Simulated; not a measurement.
# CsH: the cell at several levels of theory, part 2 of 3

Plane waves. The steps go on from the part before.

## 4. PBEsol: cell and atoms

Start: the result of step 2.

input.yaml reads:

```yaml
crystal:
  lattice:
    - [0.0, 3.2166998731, 3.2166998731]
    - [3.2166998731, 0.0, 3.2166998731]
    - [3.2166998731, 3.2166998731, 0.0]
  atoms:
    - { symbol: Cs, position: [0.0, 0.0, 0.0] }
    - { symbol: H, position: [0.5, 0.5, 0.5] }
kpoints:
  mp_grid: { grid: [6, 6, 6] }
hamiltonian:
  xc: pbesol
scf:
  occupations: { method: fermi_dirac, width: 0.02 }
relax:
  f_tol: 0.005
  cell: {}
```

On the command line:

```console
$ dft run input.yaml --threads 2 --pin off --max-ram 20275MiB --backend cpu --events-out ev --progress --plain --runs-dir out
```

Log:

```text
Engine: dft, x86_64-unknown-linux-gnu
Pseudopotentials: kind: paw
Pseudopotential: Cs, paw, valence charge 9, recommended cutoff 420 eV (normal), Cs.paw
Pseudopotential: H, paw, valence charge 1, recommended cutoff 420 eV (normal), H.paw
Functional definition: PBEsol
  exchange = pbesol_x
  correlation = pbesol_c
Crystal: 2 atoms, lattice volume = 66.567 Å³
Basis set: ecut = 420 eV, 1291 PW (Γ), exchange–correlation on 64×64×64 points (8 copies of the dense FFT grid, shifted against one another)
Bands: 9, of which v1, the nominal top of the filled ones, is band 5 counted from 1 (4 counted from 0)
Symmetry: 48 space group operations
Space group: Fm-3m (ITA 225), of the structure as read, at distance tolerance 4.1e-5 Å
k-points: 16 of 216
Non-local potential: Cs, projectors of the file, l = 0: 3, l = 1: 2, l = 2: 2, l = 3: 2
Non-local potential: H, projectors of the file, l = 0: 2, l = 1: 1
PAW form: soft (Blöchl's): semilocal exchange-correlation on the pseudo side does not see the compensation charge
PAW frozen core: Cs, regenerated for the run's functional, and the local potential with it (the file was generated under x = pbe(κ = 0.804, μ = 0.2195149727645171), c = pbe(β = 0.06672455060314922))
PAW one-centre angular grid: Cs, 194 points (default); XC on 64 Gauss nodes
PAW one-centre angular grid: H, 110 points (default); XC on 64 Gauss nodes
Initial density: superposition of atomic densities (neutral atoms: chi_scale 0, normalization atom), corrected by the library's trained network
Initial wavefunctions: pseudopotential atomic-orbital guess
Functional: x = pbesol(κ = 0.804, μ = 0.12345679012345678), c = pbesol(β = 0.046)
SCF iter   1: F=—  HF=-5601.791048 eV  |F-HF|=—  |Δ(HF+E_count)|=         —  Δρ=4.37e-3  dr2=1.37e-2  ethr=1.77e-3  ⟨swp⟩=6.6  Hψ=1238  notcnv=0
preconditioner: auto → none  [insulator: Δε(μ)=2.054 eV  Ē_g=11.325 eV  σ=0.020 eV  W_gap=1.00  n_scr=14 (ndim 8)  ℏωp=12.9 eV  f_vac=0.019  D(μ)=0.00/eV (n_scr^D=0)  ε∞_Penn≈2.3]
SCF iter   2: F=—  HF=-5601.786600 eV  |F-HF|=—  |Δ(HF+E_count)|=   4.45e-3  Δρ=8.37e-4  dr2=4.02e-4  ethr=1.37e-4  ⟨swp⟩=2.1  Hψ=339  notcnv=0
SCF iter   3: F=—  HF=-5601.786562 eV  |F-HF|=—  |Δ(HF+E_count)|=   3.82e-5  Δρ=1.88e-4  dr2=1.66e-5  ethr=4.02e-6  ⟨swp⟩=1.9  Hψ=159  notcnv=0
SCF iter   4: F=—  HF=-5601.786567 eV  |F-HF|=—  |Δ(HF+E_count)|=   5.76e-6  Δρ=4.54e-5  dr2=6.98e-7  ethr=1.66e-7  ⟨swp⟩=2.4  Hψ=222  notcnv=0
iter 5 did not close the SCF: its close was put off for the readings that it lacked (scf_convergence_deferred on its scf_iter line)
SCF iter   5: F=-5601.786568 eV  HF=-5601.786568 eV  |F-HF|=1.35e-8  |Δ(HF+E_count)|=   4.43e-7  Δρ=6.36e-6  dr2=2.05e-8  ethr=6.98e-9  ⟨swp⟩=2.5  Hψ=216  notcnv=0
SCF iter   6: F=-5601.786568 eV  HF=-5601.786568 eV  |F-HF|=3.01e-10  |Δ(HF+E_count)|=   7.70e-9  Δρ=6.72e-7  dr2=2.43e-10  ethr=2.05e-10  ⟨swp⟩=2.1  Hψ=486  notcnv=0
SCF 1 converged in 6 iterations: F = -5601.786568 eV  dr2 = 2.43e-10
relax step   1: F+E_penalty+E_count = -5601.78656773 eV  Δ(F+E_penalty+E_count) = +0.000e0 eV  max|allowed force component| = 5.136e-31 eV/Å  Δτ_max = 0.0000 Å  P = -0.728 GPa  Ω = 66.567 Å³  (6 SCF iters, dr2 threshold 1.00e-7 eV, accepted)
Crystal: 2 atoms, lattice volume = 64.184 Å³
Basis set: ecut = 420 eV, 1243 PW (Γ), exchange–correlation on 64×64×64 points (8 copies of the dense FFT grid, shifted against one another)
Initial density: handed on by an earlier stage of this run
Initial wavefunctions: those handed on with the density
iter 1 solved again at ethr=2.42e-5 eV; its pass at ethr=3.10e-3 eV (dr2=2.42e-3 eV) is discarded
SCF iter   1: F=—  HF=-5601.796451 eV  |F-HF|=—  |Δ(HF+E_count)|=         —  Δρ=1.47e-3  dr2=2.44e-3  ethr=2.42e-5  ⟨swp⟩=1.8  Hψ=1348  notcnv=0
preconditioner: auto → none  [insulator: Δε(μ)=2.177 eV  Ē_g=11.347 eV  σ=0.020 eV  W_gap=1.00  n_scr=14 (ndim 8)  ℏωp=13.1 eV  f_vac=0.009  D(μ)=0.00/eV (n_scr^D=0)  ε∞_Penn≈2.3]
SCF iter   2: F=—  HF=-5601.795618 eV  |F-HF|=—  |Δ(HF+E_count)|=   8.33e-4  Δρ=1.79e-4  dr2=3.48e-5  ethr=2.42e-5  ⟨swp⟩=2.2  Hψ=227  notcnv=0
SCF iter   3: F=—  HF=-5601.795651 eV  |F-HF|=—  |Δ(HF+E_count)|=   3.33e-5  Δρ=1.03e-4  dr2=6.57e-6  ethr=3.48e-7  ⟨swp⟩=2.4  Hψ=207  notcnv=0
SCF iter   4: F=-5601.795664 eV  HF=-5601.795664 eV  |F-HF|=4.96e-8  |Δ(HF+E_count)|=   1.29e-5  Δρ=1.31e-5  dr2=1.44e-7  ethr=2.00e-9  ⟨swp⟩=3.8  Hψ=592  notcnv=0
SCF 2 converged in 4 iterations: F = -5601.795664 eV  dr2 = 1.44e-7
relax step   2: F+E_penalty+E_count = -5601.79566380 eV  Δ(F+E_penalty+E_count) = -9.096e-3 eV  max|allowed force component| = 2.498e-30 eV/Å  Δτ_max = 0.0000 Å  P = -0.440 GPa  Ω = 64.184 Å³  energy of the carried Pulay correction = +3.402e-4 eV  (4 SCF iters, dr2 threshold 2.00e-7 eV, accepted)
Crystal: 2 atoms, lattice volume = 60.853 Å³
iter 1 solved again at ethr=5.42e-5 eV; its pass at ethr=3.10e-3 eV (dr2=5.42e-3 eV) is discarded
SCF iter   1: F=—  HF=-5601.802195 eV  |F-HF|=—  |Δ(HF+E_count)|=         —  Δρ=2.29e-3  dr2=5.52e-3  ethr=5.42e-5  ⟨swp⟩=1.5  Hψ=1366  notcnv=0
preconditioner: auto → none  [insulator: Δε(μ)=2.125 eV  Ē_g=11.407 eV  σ=0.020 eV  W_gap=1.00  n_scr=14 (ndim 8)  ℏωp=13.5 eV  f_vac=0.003  D(μ)=0.00/eV (n_scr^D=0)  ε∞_Penn≈2.4]
SCF iter   2: F=—  HF=-5601.800239 eV  |F-HF|=—  |Δ(HF+E_count)|=   1.96e-3  Δρ=2.74e-4  dr2=8.10e-5  ethr=5.42e-5  ⟨swp⟩=2.2  Hψ=227  notcnv=0
SCF iter   3: F=—  HF=-5601.800301 eV  |F-HF|=—  |Δ(HF+E_count)|=   6.27e-5  Δρ=1.58e-4  dr2=1.40e-5  ethr=8.10e-7  ⟨swp⟩=2.8  Hψ=208  notcnv=0
SCF iter   4: F=—  HF=-5601.800326 eV  |F-HF|=—  |Δ(HF+E_count)|=   2.45e-5  Δρ=2.01e-5  dr2=2.77e-7  ethr=1.40e-7  ⟨swp⟩=2.1  Hψ=213  notcnv=0
SCF iter   5: F=-5601.800326 eV  HF=-5601.800326 eV  |F-HF|=1.01e-8  |Δ(HF+E_count)|=   4.52e-8  Δρ=5.44e-6  dr2=2.84e-8  ethr=2.00e-9  ⟨swp⟩=4.4  Hψ=455  notcnv=0
SCF 3 converged in 5 iterations: F = -5601.800326 eV  dr2 = 2.84e-8
relax step   3: F+E_penalty+E_count = -5601.80032592 eV  Δ(F+E_penalty+E_count) = -4.662e-3 eV  max|allowed force component| = 4.150e-31 eV/Å  Δτ_max = 0.0000 Å  P = +0.061 GPa  Ω = 60.853 Å³  energy of the carried Pulay correction = +8.368e-4 eV  (5 SCF iters, dr2 threshold 2.00e-7 eV, accepted)
Crystal: 2 atoms, lattice volume = 61.237 Å³
iter 1 solved again at ethr=7.30e-7 eV; its pass at ethr=3.10e-3 eV (dr2=7.30e-5 eV) is discarded
SCF iter   1: F=—  HF=-5601.800362 eV  |F-HF|=—  |Δ(HF+E_count)|=         —  Δρ=2.79e-4  dr2=8.37e-5  ethr=7.30e-7  ⟨swp⟩=2.1  Hψ=1290  notcnv=0
preconditioner: auto → none  [insulator: Δε(μ)=2.059 eV  Ē_g=11.422 eV  σ=0.020 eV  W_gap=1.00  n_scr=14 (ndim 8)  ℏωp=13.4 eV  f_vac=0.013  D(μ)=0.00/eV (n_scr^D=0)  ε∞_Penn≈2.4]
SCF iter   2: F=—  HF=-5601.800333 eV  |F-HF|=—  |Δ(HF+E_count)|=   2.94e-5  Δρ=3.38e-5  dr2=1.13e-6  ethr=7.30e-7  ⟨swp⟩=2.0  Hψ=160  notcnv=0
SCF iter   3: F=—  HF=-5601.800334 eV  |F-HF|=—  |Δ(HF+E_count)|=   1.02e-6  Δρ=1.87e-5  dr2=1.94e-7  ethr=1.13e-8  ⟨swp⟩=2.9  Hψ=220  notcnv=0
SCF iter   4: F=-5601.800334 eV  HF=-5601.800334 eV  |F-HF|=3.97e-9  |Δ(HF+E_count)|=   3.61e-7  Δρ=1.95e-6  dr2=3.74e-9  ethr=9.15e-11  ⟨swp⟩=3.1  Hψ=575  notcnv=0
SCF 4 converged in 4 iterations: F = -5601.800334 eV  dr2 = 3.74e-9
relax step   4: F+E_penalty+E_count = -5601.80033449 eV  Δ(F+E_penalty+E_count) = -8.566e-6 eV  max|allowed force component| = 2.777e-30 eV/Å  Δτ_max = 0.0000 Å  P = -0.004 GPa  Ω = 61.237 Å³  energy of the carried Pulay correction = +7.783e-4 eV  (4 SCF iters, dr2 threshold 9.15e-9 eV, accepted)
Basis set: ecut = 420 eV, 1243 PW (Γ), exchange–correlation on 60×60×60 points (8 copies of the dense FFT grid, shifted against one another)
Initial wavefunctions: pseudopotential atomic-orbital guess (no wavefunctions were taken with the density)
iter 1 solved again at ethr=5.71e-7 eV; its pass at ethr=3.10e-3 eV (dr2=5.71e-5 eV) is discarded
SCF iter   1: F=—  HF=-5601.799695 eV  |F-HF|=—  |Δ(HF+E_count)|=         —  Δρ=8.49e-5  dr2=4.56e-7  ethr=5.71e-7  ⟨swp⟩=2.9  Hψ=1615  notcnv=0
preconditioner: auto → none  [insulator: Δε(μ)=2.067 eV  Ē_g=11.419 eV  σ=0.020 eV  W_gap=1.00  n_scr=14 (ndim 8)  ℏωp=13.4 eV  f_vac=0.011  D(μ)=0.00/eV (n_scr^D=0)  ε∞_Penn≈2.4]
SCF iter   2: F=—  HF=-5601.799698 eV  |F-HF|=—  |Δ(HF+E_count)|=   3.01e-6  Δρ=4.21e-5  dr2=9.58e-8  ethr=4.56e-9  ⟨swp⟩=2.2  Hψ=184  notcnv=0
SCF iter   3: F=—  HF=-5601.799699 eV  |F-HF|=—  |Δ(HF+E_count)|=   1.15e-6  Δρ=4.09e-6  dr2=1.77e-9  ethr=9.58e-10  ⟨swp⟩=2.6  Hψ=191  notcnv=0
SCF iter   4: F=-5601.799699 eV  HF=-5601.799699 eV  |F-HF|=4.46e-11  |Δ(HF+E_count)|=   1.02e-8  Δρ=2.45e-7  dr2=1.87e-11  ethr=1.00e-12  ⟨swp⟩=4.9  Hψ=672  notcnv=0
SCF 5 converged in 4 iterations: F = -5601.799699 eV  dr2 = 1.87e-11
relax step   5: F+E_penalty+E_count = -5601.79969881 eV  Δ(F+E_penalty+E_count) = +6.357e-4 eV  max|allowed force component| = 3.977e-30 eV/Å  Δτ_max = 0.0000 Å  P = -0.012 GPa  Ω = 61.237 Å³  stress off target by 1.19e-2 GPa  SCF on the basis re-selected at this cell (its energy is not comparable with the rows above)  (4 SCF iters)
basis re-selected at this cell: Δ(F+E_penalty+E_count) = +6.357e-4 eV, ΔP = -0.008 GPa vs the last step (what re-selecting the basis moved, of the pressure what is left beyond the Pulay correction that the steps carried, after the strain that the cell walked since its last selection, with what the two solves' SCF thresholds leave and, on support functions, any second-order correction that the steps lacked; it is no measure of the basis error at this ecutwfc). The dense FFT grid was sized anew with the basis: this SCF ran on 30×30×30 points, the steps before it on 32×32×32, so part of this shift can come from that change (see relax.cell in the input reference). This SCF's stress stands 1.19e-2 GPa from its target on what of the cell is left free (relax.cell.stress_tol is 5.00e-2 GPa) and its largest allowed force component is 3.98e-30 eV/Å (relax.f_tol is 5.00e-3 eV/Å): within both
SCF converged after 4 iterations
Free energy (F): -5601.799699 eV
Harris-Foulkes:  -5601.799699 eV  (|F-HF|=4.46e-11)
Internal energy: -5601.799699 eV  (E = F + TS)
E sigma→0 (E₀):  -5601.799699 eV
Fermi energy:    4.726841 eV
--- Per-component energies (eV) ---
  E_band       = -56.835331
  E_kinetic    = 155.359970
  E_local      = -253.401327  (includes V_loc(G=0)·N_el)
  E_nonlocal   = 32.433809
  E_hartree    = 84.406673
  E_xc         = -181.652989
  E_vxc        = -137.812657  (∫ρ·V_xc dr)
  E_paw        = -4983.900153  (= ΣΔE_a)
  E_vpaw       = -22.227436  (= ΣTr[D̂ρ^β])
  E_aug_tail   = -0.001045  (compensation charges beyond the density's cutoff)
  E_ewald      = -455.188796
  E_core_change = 0.144160  (= ΣΔE_core)
  E_smearing   = -0.000000  (= −TS)
  E_closure    = 0.000000  (closes the sum)
  Σ components = -5601.799699   (vs F -5601.799699, Δ=0.00e0)
--- Forces (eV/Å), atoms counted from 1 ---
  atom   1  Cs    -0.00000000     0.00000000     0.00000000
  atom   2  H      0.00000000     0.00000000     0.00000000
  max |Σ_I F_I| component: 6.77e-30 eV/Å
--- Stress (GPa, compression-positive) ---
       -0.011881      -0.000000      -0.000000
       -0.000000      -0.011881       0.000000
       -0.000000      -0.000000      -0.011881
  P = ⅓ Tr σ = -0.0119 GPa (-0.119 kbar)
--- Relaxed structure (4 steps of the walk, 4 accepted, 1 SCFs on fresh bases) ---
  F+E_penalty+E_count = -5601.79969881 eV   max|allowed force component| = 3.977e-30 eV/Å   (the final SCF, on the basis selected at the relaxed cell)
  cell:  # Å, volume = 61.2370 Å³
    - [1.194227820209904e-34, 3.128440169328069, 3.128440169328069]
    - [3.128440169328069, 3.4234510450876928e-34, 3.128440169328069]
    - [3.128440169328069, 3.128440169328069, -5.286450523643205e-34]
  atoms:
    - { symbol: Cs, position: [2.3568405804034105e-46, 7.0163498052775205e-37, 3.352256018959269e-36] }
    - { symbol: H, position: [0.49999999999999994, 0.49999999999999994, 0.49999999999999994] }
```

It took 1.6 s on 2 threads of AMD EPYC 7R13 (Zen 3), shared host; peak memory 0.52 GiB.

The path of the relaxation:

```csv
step,energy change (meV/atom),largest force (eV/Å),pressure (GPa),volume (Å³/atom)
1,0.0,0.0000,-0.73,33.284
2,-4.5,0.0000,-0.44,32.092
3,-6.9,0.0000,0.06,30.427
4,-6.9,0.0000,0.00,30.618
5,-6.6,0.0000,-0.01,30.618
```

Step 5 solves the same cell on a plane-wave basis chosen anew, so the energy can jump there without a move.

The table lists every geometry solved, with passes on a fresh basis, whose energies don't compare exactly with the rows above.

|  | before | after | change |
| --- | --- | --- | --- |
| a (Å) | 6.433 | 6.257 | -2.74 % |
| volume (Å³/atom) | 33.284 | 30.618 | -8.01 % |
| shortest distance (Å) | 3.217 | 3.128 | -2.74 % |
| space group | Fm-3m | Fm-3m | same |

[end of part 2 of 3]
